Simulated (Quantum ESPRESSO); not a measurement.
**NdH2 in Quantum ESPRESSO: convergence with k mesh**

NdH2:

```
Nd H
1.0
     0.00000    2.73500    2.73500
     2.73500    0.00000    2.73500
     2.73500    2.73500    0.00000
Nd H
1 2
Direct
  0.00000 0.00000 0.00000
  0.75000 0.75000 0.75000
  0.25000 0.25000 0.25000
```

| Item | Value |
| --- | --- |
| Program | Quantum ESPRESSO 7.5 |
| Task | single point |
| Functional | PBE |
| Potentials or basis | SSSP 1.3 efficiency PBE |
| Cutoff | 816 eV |
| Density cutoff | 6531 eV |
| k mesh | 1 × 1 × 1 |
| Occupations | methfessel-paxton, width 0.136 eV |
| Spin | collinear spin, ferromagnetic start |
| Starting moments | [3.0, 0.0, 0.0] μB |

These are the settings of the first run; the series varies k mesh, with any setting tied to it.

Hardware: 1 thread of Arm Neoverse V1 (shared host).

| k mesh | energy less the tightest run, at zero smearing (meV/atom) | pressure (GPa) | absolute moment (μB) | gap on the mesh (eV) | SCF cycles | CPU time (s) | peak memory (GiB) |
| --- | --- | --- | --- | --- | --- | --- | --- |
| 1 × 1 × 1 | 708.10 | 15.60 | 4.20 | 0.802 | 36 | 140 | 0.51 |
| 2 × 2 × 2 | 0.73 | 3.54 | 3.33 | 0.000 | 13 | 62 | 0.51 |
| 4 × 4 × 4 | 0.31 | 1.55 | 3.99 | 0.000 | 20 | 100 | 0.51 |
| 5 × 5 × 5 | -3.06 | 1.09 | 3.79 | 0.000 | 14 | 82 | 0.52 |
| 6 × 6 × 6 | -1.26 | 0.95 | 3.70 | 0.000 | 20 | 130 | 0.54 |
| 7 × 7 × 7 | -0.53 | 1.21 | 3.83 | 0.000 | 16 | 110 | 0.53 |
| 8 × 8 × 8 | -0.18 | 1.26 | 3.86 | 0.000 | 17 | 140 | 0.54 |
| 10 × 10 × 10 | -0.35 | 1.13 | 3.79 | 0.000 | 16 | 170 | 0.56 |
| 11 × 11 × 11 | 0.00 | 1.21 | 3.82 | 0.000 | 16 | 190 | 0.57 |

Against the tightest run, the energy stays within 1 meV/atom from 7 × 7 × 7 on; the pressure stays within 0.1 GPa from 7 × 7 × 7 on; the gap on the mesh stays within 0.01 eV from 2 × 2 × 2 on. Not settled before the last step: the absolute moment (to 0.02 μB). Meshes of other sizes hit other points, so gaps and Fermi surfaces needn't settle smoothly. The tightest run that finished is the yardstick and may itself not be fully converged.

Caveat, for the tightest run too: the magnetic or orbital state may not be the lowest; spin-orbit coupling is left out, which moves the levels of the heavy elements; without U or exact exchange the f levels are misplaced, which can shift volumes. The state reached can hang on the start; a lower one may exist.
